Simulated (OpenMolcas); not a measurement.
**Re²⁺ among point charges: CASSCF and CASPT2 levels and susceptibility**

Aim: the splitting of the states of Re²⁺ in the field of 8 point charges, its lowest levels with spin-orbit coupling and its magnetic susceptibility.

Method: state-averaged CASSCF and CASPT2, spin-orbit coupling by RASSI with atomic mean-field integrals. Code: OpenMolcas 26.06.

## (1) The system

| Property | Result |
| --- | --- |
| Species | Re²⁺ (rhenium, Z = 75, 73 electrons) |
| Basis | ANO-RCC-VDZP [7s6p4d2f1g], 68 functions |
| Scalar Hamiltonian | DKH2, point nucleus |
| Inactive shells | 1s 2s 2p 3s 3p 3d 4s 4p 4d 4f 5s 5p |
| Active space | 5 electrons in 5 orbitals (5d) |
| Some configurations of this space | 5d⁵ |
| Orbitals | optimised for each spin and parity, averaged over all roots |

The outer shells:

5d5
```
5d [↑ ][↑ ][↑ ][↑ ][↑ ]
```

The ion sits among 8 point charges of -0.96 e arranged as a cube (Oh), 1.8 Å from the ion.

The work runs as a chain of OpenMolcas steps in one folder; each step below is one input file. Labels, J, g values, rates, χT and fits are worked out afterwards by a script from the matrices that RASSI stores. The input lists half of the charges; inversion (Group=XYZ) makes the rest.

## (2) One- and two-electron integrals

a.inp reads:

```
&GATEWAY
Coord
1

Re 0.0 0.0 0.0
Basis=ANO-RCC-VDZP
Group=XYZ
NoMove
AngMom=0.0 0.0 0.0
AMFI
XField
4 Angstrom 0
1.039230 1.039230 1.039230 -0.960000
1.039230 1.039230 -1.039230 -0.960000
1.039230 -1.039230 1.039230 -0.960000
1.039230 -1.039230 -1.039230 -0.960000
&SEWARD
```

Started as:

```sh
> OMP_NUM_THREADS=1 MOLCAS_MEM=1689 MOLCAS_PROJECT=a pymolcas a.inp > a.log
```

Standard output:

```text
Basis set label: RE.ANO-RCC...7S6P4D2F1G.

      Electronic valence basis set:
      ------------------
      Associated Effective Charge  75.000000 au
      Associated Actual Charge     75.000000 au
      Nuclear Model: Point charge

      Shell  nPrim  nBasis  Cartesian Spherical Contaminant
         s      24       7        X
         p      21       6        X
         d      15       4                 X
         f      11       2                 X
         g       4       1                 X
                  Relativistic Douglas-Kroll-Hess integrals:
                    - DKH order of Hamiltonian: 2
                    - DKH order of Properties : 0
                  Atomic mean-field integrals
```

## (3) CASSCF: sextets of even parity, 1 root

a.inp reads:

```
&RASSCF
FileOrb=start.orb
Symmetry=1
Spin=6
nActEl=5 0 0
Inactive=15 19
Ras2=5 0
CIRoot=1 1 1
SDav=1
CIMx=300
Iter=120 100
PrWF=0.3
OrbListing=Nothing
MaxOrb=0
>>> COPY $Project.JobIph JOB001
```

start.orb holds the contracted functions of the basis, ordered by shell, or the orbitals of the step before.

Standard output, shortened:

```text
[...]
      Number of active orbitals                  5
[...]
      Spin quantum number                      2.5
[...]
      Active orbitals                            5   0
[...]
      Number of CSFs                             1
      Number of root(s) required                 1
[...]
      Convergence after 10 iterations
[...]
      Natural orbitals and occupation numbers for root  1
      sym 1:   1.000000   1.000000   1.000000   1.000000   1.000000
::    RASSCF root number  1 Total energy: -16680.38383426
```

## (4) Reference wave functions, quartets of even parity, 24 roots

a.inp reads:

```
&RASSCF
FileOrb=start.orb
Symmetry=1
Spin=4
nActEl=5 0 0
Inactive=15 19
Ras2=5 0
CIRoot=24 24 1
SDav=24
CIMx=300
Iter=120 100
PrWF=0.3
OrbListing=Nothing
MaxOrb=0
>>> COPY $Project.JobIph JOB002
```

Standard output, shortened:

```text
[...]
      Number of active orbitals                  5
[...]
      Spin quantum number                      1.5
[...]
      Active orbitals                            5   0
[...]
      Number of CSFs                            24
      Number of root(s) required                24
[...]
      Convergence after  9 iterations
[...]
      Natural orbitals and occupation numbers for root  1
      sym 1:   0.254028   0.992882   1.228990   0.771631   1.752469
      Natural orbitals and occupation numbers for root  2
      sym 1:   0.764852   0.993456   1.235468   0.260229   1.745995
      Natural orbitals and occupation numbers for root  3
      sym 1:   0.995691   0.032425   1.967723   0.993089   1.011072
::    RASSCF root number  1 Total energy: -16680.34186224
::    RASSCF root number  2 Total energy: -16680.34186224
::    RASSCF root number  3 Total energy: -16680.34186224
[...]
::    RASSCF root number 21 Total energy: -16680.19803977
::    RASSCF root number 22 Total energy: -16680.17632439
::    RASSCF root number 23 Total energy: -16680.17632439
::    RASSCF root number 24 Total energy: -16680.17632439
```

## (5) CASSCF: doublets of even parity, 75 roots

a.inp reads:

```
&RASSCF
FileOrb=start.orb
Symmetry=1
Spin=2
nActEl=5 0 0
Inactive=15 19
Ras2=5 0
CIRoot=75 75 1
SDav=75
CIMx=300
Iter=120 100
PrWF=0.3
OrbListing=Nothing
MaxOrb=0
>>> COPY $Project.JobIph JOB003
```

Standard output, shortened:

```text
[...]
      Number of active orbitals                  5
[...]
      Spin quantum number                      0.5
[...]
      Active orbitals                            5   0
[...]
      Number of CSFs                            75
      Number of root(s) required                75
[...]
      Convergence after  8 iterations
[...]
      Natural orbitals and occupation numbers for root  1
      sym 1:   0.062231   0.059883   1.980534   0.963980   1.933372
      Natural orbitals and occupation numbers for root  2
      sym 1:   0.063718   0.061018   1.932105   0.962433   1.980726
      Natural orbitals and occupation numbers for root  3
      sym 1:   0.068055   0.068539   1.926078   0.955464   1.981865
::    RASSCF root number  1 Total energy: -16680.34554977
::    RASSCF root number  2 Total energy: -16680.34554977
::    RASSCF root number  3 Total energy: -16680.34554977
[...]
::    RASSCF root number 27 Total energy: -16680.21901686
::    RASSCF root number 28 Total energy: -16680.21548948
::    RASSCF root number 29 Total energy: -16680.21548948
::    RASSCF root number 30 Total energy: -16680.21548948
```

## (6) State interaction with spin-orbit coupling

a.inp reads:

```
&RASSI
NrOfJobIphs=3 1 24 75
1
1 2 3 4 5 6 7 8 9 10 11 12 13 14 15 16 17 18 19 20 21 22 23 24
1 2 3 4 5 6 7 8 9 10 11 12 13 14 15 16 17 18 19 20 21 22 23 24 25 26 27
28 29 30 31 32 33 34 35 36 37 38 39 40 41 42 43 44 45 46 47 48 49 50 51
52 53 54 55 56 57 58 59 60 61 62 63 64 65 66 67 68 69 70 71 72 73 74 75
IphNames
JOB001
JOB002
JOB003
EJob
SpinOrbit
DIPRint=1.0
SOCoupling=1000.0
Subsets=2
Property=9
'ANGMOM' 1 'ANGMOM' 2 'ANGMOM' 3 'MLTPL  1' 1 'MLTPL  1' 2 'MLTPL  1' 3
'AMFI' 1 'AMFI' 2 'AMFI' 3
SOProperty=3
'ANGMOM' 1 'ANGMOM' 2 'ANGMOM' 3
```

Standard output:

```text
SPIN-FREE ENERGIES:
  (Shifted by EMIN (a.u.) =     -16680.3838342613)

 SF State       Relative EMIN(au)   Rel lowest level(eV)    D:o, cm**(-1)      L_eff

     1             0.0000000000        0.0000000000              0.0000         0.0
    26             0.0382844914        1.0417740817           8402.4746         4.5
    27             0.0382844914        1.0417740817           8402.4746         4.5
    28             0.0382844914        1.0417740817           8402.4746         4.5
     2             0.0419720168        1.1421167618           9211.7929         3.1
     3             0.0419720168        1.1421167618           9211.7929         3.1
     4             0.0419720168        1.1421167618           9211.7929         3.1
     5             0.0635590816        1.7295307191          13949.6060         3.3
     6             0.0635590816        1.7295307191          13949.6060         3.3
     7             0.0635590816        1.7295307191          13949.6060         3.3
    29             0.0881703232        2.3992367206          19351.1492         5.3
    30             0.0881703232        2.3992367206          19351.1492         5.3
    31             0.0881703232        2.3992367206          19351.1492         5.3
    32             0.0890396604        2.4228925905          19541.9466         4.8
     8             0.0960253416        2.6129826591          21075.1264         4.0
    33             0.0964737459        2.6251843636          21173.5398         4.9
    34             0.0964737459        2.6251843636          21173.5398         4.9
    35             0.0964737459        2.6251843636          21173.5398         4.9
     9             0.0968770921        2.6361599704          21262.0641         4.0
    10             0.0968770921        2.6361599704          21262.0641         4.0
    36             0.1041447423        2.8339228087          22857.1289         4.7
    37             0.1041447423        2.8339228087          22857.1289         4.7
    11             0.1105346362        3.0078006780          24259.5485         3.0
    12             0.1105346362        3.0078006780          24259.5485         3.0
    13             0.1105346362        3.0078006780          24259.5485         3.0
    15             0.1190566379        3.2396961597          26129.9117         2.0
    14             0.1190566379        3.2396961597          26129.9117         2.0
    38             0.1231081351        3.3499430150          27019.1126         3.9
    39             0.1231081351        3.3499430150          27019.1126         3.9
    40             0.1231081351        3.3499430150          27019.1126         3.9
    41             0.1335184097        3.6332210186          29303.9038         4.0
    42             0.1335184097        3.6332210186          29303.9038         4.0
    43             0.1335184097        3.6332210186          29303.9038         4.0
    44             0.1335383521        3.6337636764          29308.2806         5.6
    45             0.1409519659        3.8354983872          30935.3808         4.5
    46             0.1409519659        3.8354983872          30935.3808         4.5
    47             0.1478360616        4.0228241722          32446.2651         4.4
    48             0.1478360616        4.0228241722          32446.2651         4.4
    49             0.1478360616        4.0228241722          32446.2651         4.4
    16             0.1493018519        4.0627103599          32767.9689         2.5
Eigenvalues of complex Hamiltonian:
   -----------------------------------
  (Shifted by EMIN (a.u.) =     -16680.3838342613)

 SO State       Relative EMIN(au)   Rel lowest level(eV)    D:o, cm**(-1)     J-value

     1            -0.0110438095        0.0000000000              0.0000         2.1
     2            -0.0110438095        0.0000000000              0.0000         2.1
     3            -0.0110438095        0.0000000000              0.0000         2.4
     4            -0.0110438095        0.0000000000              0.0000         1.8
     5            -0.0106011209        0.0120461696             97.1589         2.1
     6            -0.0106011209        0.0120461696             97.1589         2.1
     7             0.0144832845        0.6946276148           5602.5495         3.0
     8             0.0144832845        0.6946276148           5602.5495         3.0
     9             0.0144832845        0.6946276146           5602.5495         2.9
    10             0.0144832845        0.6946276146           5602.5495         2.9
    11             0.0285652845        1.0778183555           8693.1913         3.3
    12             0.0285652845        1.0778183555           8693.1913         3.3
    13             0.0341715672        1.2303730804           9923.6281         2.5
    14             0.0341715672        1.2303730804           9923.6281         2.5
    15             0.0358551728        1.2761863221          10293.1369         2.8
    16             0.0358551728        1.2761863221          10293.1369         2.8
    17             0.0358551728        1.2761863222          10293.1369         2.5
    18             0.0358551728        1.2761863222          10293.1369         2.5
    19             0.0522811251        1.7231592534          13898.2167         3.2
    20             0.0522811251        1.7231592534          13898.2167         3.2
    21             0.0522811251        1.7231592532          13898.2167         3.1
    22             0.0522811251        1.7231592532          13898.2167         3.1
    23             0.0549866994        1.7967816816          14492.0216         2.8
    24             0.0549866994        1.7967816816          14492.0216         2.8
    25             0.0581073089        1.8816977918          15176.9162         2.9
    26             0.0581073089        1.8816977917          15176.9162         3.0
    27             0.0581073089        1.8816977918          15176.9162         2.9
    28             0.0581073089        1.8816977917          15176.9162         3.0
    29             0.0585859432        1.8947220958          15281.9643         3.5
    30             0.0585859432        1.8947220958          15281.9643         3.5
    31             0.0606477005        1.9508253686          15734.4677         4.0
    32             0.0606477005        1.9508253687          15734.4677         3.3
    33             0.0606477005        1.9508253686          15734.4677         4.0
    34             0.0606477005        1.9508253687          15734.4677         3.3
    35             0.0634538969        2.0271858626          16350.3566         3.7
    36             0.0634538969        2.0271858626          16350.3566         3.7
    37             0.0724552083        2.2721240239          18325.9161         4.0
    38             0.0724552083        2.2721240239          18325.9161         4.0
    39             0.0749941520        2.3412122034          18883.1499         4.0
    40             0.0749941520        2.3412122034          18883.1499         4.0
    41             0.0749941520        2.3412122032          18883.1499         3.6
Weights of the five most important spin-orbit-free states for each spin-orbit state.

 SO State  Total energy (au)           Spin-free states, spin, and weights
 -------------------------------------------------------------------------------------------------------
    1        -0.011044       1 2.5  0.7887    2 1.5  0.0593    3 1.5  0.0503    4 1.5  0.0340   28 0.5  0.0151
    2        -0.011044       1 2.5  0.7887    4 1.5  0.0605    3 1.5  0.0471    2 1.5  0.0361   26 0.5  0.0150
    3        -0.011044       1 2.5  0.7887    3 1.5  0.0582    2 1.5  0.0579    4 1.5  0.0275   28 0.5  0.0160
    4        -0.011044       1 2.5  0.7887    4 1.5  0.0696    2 1.5  0.0382    3 1.5  0.0359   26 0.5  0.0166
    5        -0.010601       1 2.5  0.8211    4 1.5  0.0462    2 1.5  0.0462    3 1.5  0.0462   18 1.5  0.0050
    6        -0.010601       1 2.5  0.8211    3 1.5  0.0462    4 1.5  0.0462    2 1.5  0.0462   17 1.5  0.0050
    7         0.014483      28 0.5  0.2566   27 0.5  0.2129   26 0.5  0.1124    1 2.5  0.1084    4 1.5  0.0758
    8         0.014483      28 0.5  0.2566   27 0.5  0.2129   26 0.5  0.1124    1 2.5  0.1084    4 1.5  0.0758
    9         0.014483      26 0.5  0.2756   27 0.5  0.1751   28 0.5  0.1314    1 2.5  0.1084    3 1.5  0.0700
   10         0.014483      26 0.5  0.2756   27 0.5  0.1751   28 0.5  0.1314    1 2.5  0.1084    3 1.5  0.0700
   11         0.028565      28 0.5  0.1343   26 0.5  0.1343   27 0.5  0.1343    4 1.5  0.1295    2 1.5  0.1295
   12         0.028565      28 0.5  0.1343   26 0.5  0.1343   27 0.5  0.1343    4 1.5  0.1295    2 1.5  0.1295
```

These steps took 25 s in all on 1 thread, shared host.

Spin-free states, with their symmetry labels:

```tsv
state	degeneracy	E (cm-1)	free-ion L (%)
6A1	1	0	S (100)
2T2	3	8402	I (30)
4T1	3	9212	G (58)
4T2	3	13950	G (47)
2T1	3	19351	I (58)
2A2	1	19542	I (54)
4A1	1	21075	G (100)
2T2	3	21174	I (48)
4E	2	21262	G (99)
2E	2	22857	I (34)
4T2	3	24260	D (54)
4E	2	26130	D (99)
2T1	3	27019	F (40)
2T2	3	29304	G (41)
2A1	1	29308	I (80)
2E	2	30935	I (47)
2T2	3	32446	I (48)
4T1	3	32768	F (43)
2A1	1	32985	G (73)
4A2	1	34274	F (100)
2E	2	36173	G (76)
2T1	3	36947	H (70)
2T2	3	37909	F (49)
2A2	1	38611	F (77)
```

With spin-orbit coupling:

| E (cm-1) | Degeneracy | Label | 2S+1 | g |
| --- | --- | --- | --- | --- |
| 0.0 | 4 | Γ8 | 6 |  |
| 97.2 | 2 | Γ7 | 6 | 3.19 3.19 3.19 |
| 5603 | 4 | Γ8 | 2 |  |
| 8693 | 2 | Γ7 | 2 | 2.47 2.47 2.47 |
| 9924 | 2 | Γ6 | 4 | 2.50 2.50 2.50 |
| 10293 | 4 | Γ8 | 4 |  |
| 13898 | 4 | Γ8 | 4 |  |
| 14492 | 2 | Γ7 | 4 | 1.40 1.40 1.40 |
| 15177 | 4 | Γ8 | 4 |  |
| 15282 | 2 | Γ6 | 4 | 2.22 2.22 2.22 |
| 15734 | 4 | Γ8 | 4 |  |
| 16350 | 2 | Γ7 | 4 | 1.36 1.36 1.36 |
| 18326 | 2 | Γ6 | 2 | 1.13 1.13 1.13 |
| 18883 | 4 | Γ8 | 2 |  |
| 20112 | 2 | Γ7 | 2 | 1.23 1.23 1.23 |
| 20593 | 2 | Γ7 | 4 | 0.77 0.77 0.77 |
| 21080 | 4 | Γ8 | 4 |  |
| 23422 | 4 | Γ8 | 2 |  |
| 23543 | 4 | Γ8 | 4 |  |
| 24371 | 2 | Γ6 | 4 | 2.18 2.18 2.18 |
| 24563 | 2 | Γ7 | 4 | 1.45 1.45 1.45 |
| 24813 | 2 | Γ6 | 4 | 1.90 1.90 1.90 |
| 25231 | 4 | Γ8 | 4 |  |
| 26079 | 4 | Γ8 | 4 |  |

The table of states holds 24 of 43 computed; the rest, higher up, is left out. Principal g values are given for doublets only; a zero marks a field direction without first-order Zeeman splitting.

Powder χT (cm³ K/mol): 2.37 at 2 K, 2.44 at 5 K, 2.55 at 10 K, 2.76 at 20 K, 3.27 at 50 K, 3.62 at 100 K, 3.74 at 150 K, 3.79 at 200 K, 3.82 at 250 K, 3.84 at 300 K.

A ligand-field fit to the states below 45000 cm-1 gives 10Dq = -14381 cm-1, B = 690 cm-1 and C = 2881 cm-1 (C/B = 4.18), with a deviation of 290 cm-1.

Orbitals of the lowest block (energies include the constant potential of the surroundings):

```tsv
shell	space	energy (hartree)	mean occupation	⟨r²⟩ (bohr²)
1s	inactive	-2641.3236	2.000	0.000416
2s	inactive	-462.2246	2.000	0.00679
2p	inactive	-404.8729	6.000	0.00563
3s	inactive	-108.1333	2.000	0.0443
3p	inactive	-90.8061	6.000	0.0450
3d	inactive	-70.3025	10.000	0.0377
4s	inactive	-22.5298	2.000	0.220
4p	inactive	-16.7119	6.000	0.248
4d	inactive	-9.1037	10.000	0.290
4f	inactive	-0.6311	14.000	0.405
5s	inactive	-2.1046	2.000	1.24
5p	inactive	-0.5245	6.000	1.66
5d	RAS2		5.000	4.08
```

(Part 1 of 2 ends here.)
